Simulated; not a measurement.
# Mo (100): surface energy and levels

Aim: for Mo, compute energy, relaxation and work function or band edges of the (100) face.

Program: an electronic-structure code. These are calculated values, not measurements.

### 1 Starting point

The structure is cubic, space group Im-3m (No. 229). Conventional cell: a = 3.111 Å, b = 3.111 Å, c = 3.111 Å, α = 90.00°, β = 90.00°, γ = 90.00°. Mo (site symmetry m-3m) is surrounded by 8 Mo at 2.69 Å.

As a file:

```cif
data_structure
_symmetry_space_group_name_H-M 'Im-3m'
_symmetry_Int_Tables_number 229
_cell_length_a 3.1113
_cell_length_b 3.1113
_cell_length_c 3.1113
_cell_angle_alpha 90.000
_cell_angle_beta 90.000
_cell_angle_gamma 90.000
_cell_volume 30.12
loop_
_atom_site_label
_atom_site_type_symbol
_atom_site_symmetry_multiplicity
_atom_site_Wyckoff_symbol
_atom_site_fract_x
_atom_site_fract_y
_atom_site_fract_z
_atom_site_occupancy
Mo1 Mo 2 a 0.00000 0.00000 0.00000 1
```


### 2 Bulk reference on the slab's mesh

Input file input.yaml:

```yaml
crystal:
  lattice:
    - [3.1292881326, 0.0, 0.0]
    - [0.0, 3.1292881326, 0.0]
    - [1.5646440663, -1.5646440663, 1.5646440663]
  atoms:
    - { symbol: Mo, position: [0.0, 0.0, 0.0] }
basis:
  ecutwfc: 420
kpoints:
  mp_grid: { grid: [11, 11, 22] }
hamiltonian:
  xc: pbesol
scf:
  occupations: { method: gaussian, width: 0.1 }
output:
  forces: true
  stress: true
  eigenvalues: true
```

Command:

```
$ dft run input.yaml --threads 1 --pin off --max-ram 2560MiB --backend cpu --events-out ev --progress --plain --runs-dir out
```

The log of the run, shortened:

```text
Warning: RAYON_NUM_THREADS=1 ignored (pool sized by the plan → 1); use --threads N
[...]
Pseudopotentials: kind: paw
Pseudopotential: Mo, paw, valence charge 14, recommended cutoff 420 eV (normal), Mo.paw
Functional definition: PBEsol
[...]
Crystal: 1 atoms, lattice volume = 15.322 Å³
Basis set: ecut = 420 eV, 321 PW (Γ), exchange–correlation on 48×48×40 points (8 copies of the dense FFT grid, shifted against one another)
Bands: 11, of which v1, the nominal top of the filled ones, is band 7 counted from 1 (6 counted from 0)
Symmetry: 48 space group operations
Space group: Im-3m (ITA 229), of the structure as read, at distance tolerance 2.5e-5 Å
k-points: 112 of 2662
[...]
SCF iter   1: F=—  HF=-4897.471623 eV  |F-HF|=—  |Δ(HF+E_count)|=         —  Δρ=6.09e-3  dr2=4.06e-3  ethr=1.77e-3  ⟨swp⟩=5.0  Hψ=7160  notcnv=0
[...]
SCF iter   6: F=-4897.470200 eV  HF=-4897.470200 eV  |F-HF|=7.28e-12  |Δ(HF+E_count)|=  4.18e-11  Δρ=1.03e-6  dr2=3.30e-11  ethr=1.14e-11  ⟨swp⟩=2.0  Hψ=3934  notcnv=0
[...]
SCF converged after 6 iterations
Free energy (F): -4897.470200 eV
[...]
E sigma→0 (E₀):  -4897.468348 eV
Entropy (-TS):   -0.003703 eV (-3.703 meV/atom)
Fermi energy:    21.404541 eV
[...]
--- Forces (eV/Å), atoms counted from 1 ---
  atom   1  Mo    -0.00000000     0.00000000     0.00000000
[...]
--- Stress (GPa, compression-positive) ---
        0.120034       0.000000       0.000000
       -0.000000       0.120034       0.000000
       -0.000000       0.000000       0.120034
  P = ⅓ Tr σ = 0.1200 GPa (1.200 kbar)
--- Band table (eV; the first three rows and the last of 112) ---
  k-point 0: bands = ["-39.7355", "-12.9673", "-12.9673", "-12.9673", "14.1282", "20.0611", "20.0611", "20.0611", "23.1461", "23.1461", "36.1578"]
[...]
```

Run time: 3.2 s. Hardware: 1 thread of Intel Xeon at 2.50GHz (Skylake/Cascade Lake), shared host; peak memory 0.3 GiB.

The bulk reference has the slab's in-plane cell, mesh and smearing. Its energy with the smearing taken to zero: -4897.4683 eV/atom.

### 3 Cutting the (100) slab


Cut from the relaxed bulk: a (100) slab, 12.5 Å thick as cut, with 15 Å of vacuum; its outer planes are Mo (top) and Mo (bottom).

The slab as cut. Its planes from the bottom up:

| plane | atoms per cell | height over the lowest (Å) |
| --- | --- | --- |
| 1 | Mo | 0.00 |
| 2 | Mo | 1.56 |
| 3 | Mo | 3.13 |
| 4 | Mo | 4.69 |
| 5 | Mo | 6.26 |
| 6 | Mo | 7.82 |
| 7 | Mo | 9.39 |
| 8 | Mo | 10.95 |
| 9 | Mo | 12.52 |

### 4 The slab as cut, atoms at the bulk's places

A dipole layer in the vacuum cancels the field that periodic copies would set up if the slab's two faces differ.

Input file input.yaml:

```yaml
crystal:
  lattice:
    - [3.1292881326, 0.0, 0.0]
    - [0.0, 3.1292881326, 0.0]
    - [0.0, 0.0, 27.5171525302]
  atoms:
    - { symbol: Mo, position: [0.5, 0.5, 0.272557271] }
    - { symbol: Mo, position: [0.0, 0.0, 0.3294179533] }
    - { symbol: Mo, position: [0.5, 0.5, 0.3862786355] }
    - { symbol: Mo, position: [0.0, 0.0, 0.4431393178] }
    - { symbol: Mo, position: [0.5, 0.5, 0.5] }
    - { symbol: Mo, position: [0.0, 0.0, 0.5568606822] }
    - { symbol: Mo, position: [0.5, 0.5, 0.6137213645] }
    - { symbol: Mo, position: [0.0, 0.0, 0.6705820467] }
    - { symbol: Mo, position: [0.5, 0.5, 0.727442729] }
basis:
  ecutwfc: 420
kpoints:
  mp_grid: { grid: [11, 11, 1] }
hamiltonian:
  xc: pbesol
scf:
  occupations: { method: gaussian, width: 0.1 }
output:
  forces: true
  stress: true
  eigenvalues: true
efield:
  axis: 3
  dipole_correction: true
```

Command:

```
$ dft run input.yaml --threads 1 --pin off --max-ram 2560MiB --backend cpu --events-out ev --progress --plain --runs-dir out
```

The log of the run, shortened:

```text
Warning: RAYON_NUM_THREADS=1 ignored (pool sized by the plan → 1); use --threads N
[...]
[... 3 set-up lines as earlier in the session ...]
[...]
Crystal: 9 atoms, lattice volume = 269.460 Å³
Basis set: ecut = 420 eV, 5315 PW (Γ), exchange–correlation on 48×48×384 points (8 copies of the dense FFT grid, shifted against one another)
Bands: 76, of which v1, the nominal top of the filled ones, is band 63 counted from 1 (62 counted from 0)
Symmetry: 8 space group operations
k-points: 21 of 121
[...]
SCF iter   1: F=—  HF=-44072.601616 eV  |F-HF|=—  |Δ(HF+E_count)|=         —  Δρ=1.01e-2  dr2=2.68e0  ethr=1.77e-3  p=0.000 e·Å  D=2.58e-13 V/Å  ΔV_dip=-0.00 eV  dr2_dipole=1.23e-6  V_vac-E_F(+/−)=4.12/4.12 eV  ⟨swp⟩=8.0  Hψ=7323  notcnv=0
[...]
WARN: efield: at this solve's end the planar-averaged density reaches 1.03e-5 e/Å³ inside the ramp window [0.9137, 0.0863] (bound 1e-5 e/Å³), and -4.51e-7 e/Å³ on another of its planes; the window's nearer edge stands 5.12 Å from this solve's nearest atom along the axis. Its work [...]
Fermi energy:    9.042284 eV
Dipole field:    D = 0.000002 V/Å  (p = 0.000003 e·Å, saw-weighted, corrected)
Work function:   Φ+ = 4.0373 eV   Φ− = 4.0374 eV
Levels:          The Fermi level and band energies are counted from a zero that moves with the ramp; work functions are not
Vacuum region:   at the solve's end the planar-averaged density reaches 1.03e-5 e/Å³ inside the ramp window [0.9137, 0.0863] (bound 1e-5 e/Å³), and -4.51e-7 e/Å³ on another of its planes
[...]
--- Forces (eV/Å), atoms counted from 1 ---
  atom   1  Mo     0.00000000     0.00000000     1.65502248
  atom   2  Mo     0.00000000     0.00000000    -1.43606811
  atom   3  Mo    -0.00000000     0.00000000    -0.26899351
  atom   4  Mo     0.00000000     0.00000000     0.12253050
  atom   5  Mo     0.00000000     0.00000000    -0.00000025
  atom   6  Mo     0.00000000     0.00000000    -0.12253065
  atom   7  Mo     0.00000000     0.00000000     0.26899419
  atom   8  Mo     0.00000000     0.00000000     1.43606715
[...]
--- Stress (GPa, compression-positive) ---
       -4.721319       0.000000       0.000000
        0.000000      -4.721319       0.000000
        0.000000       0.000000      -3.528229
  P = ⅓ Tr σ = -4.3236 GPa (-43.236 kbar)
--- Band table (eV; the first three rows and the last of 21) ---
[...]
```

Run time: 79 s. Hardware: 1 thread of Intel Xeon at 2.50GHz (Skylake/Cascade Lake), shared host; peak memory 0.64 GiB.

This gives work function 4.04 eV.

(Part 1 of 2 ends here.)
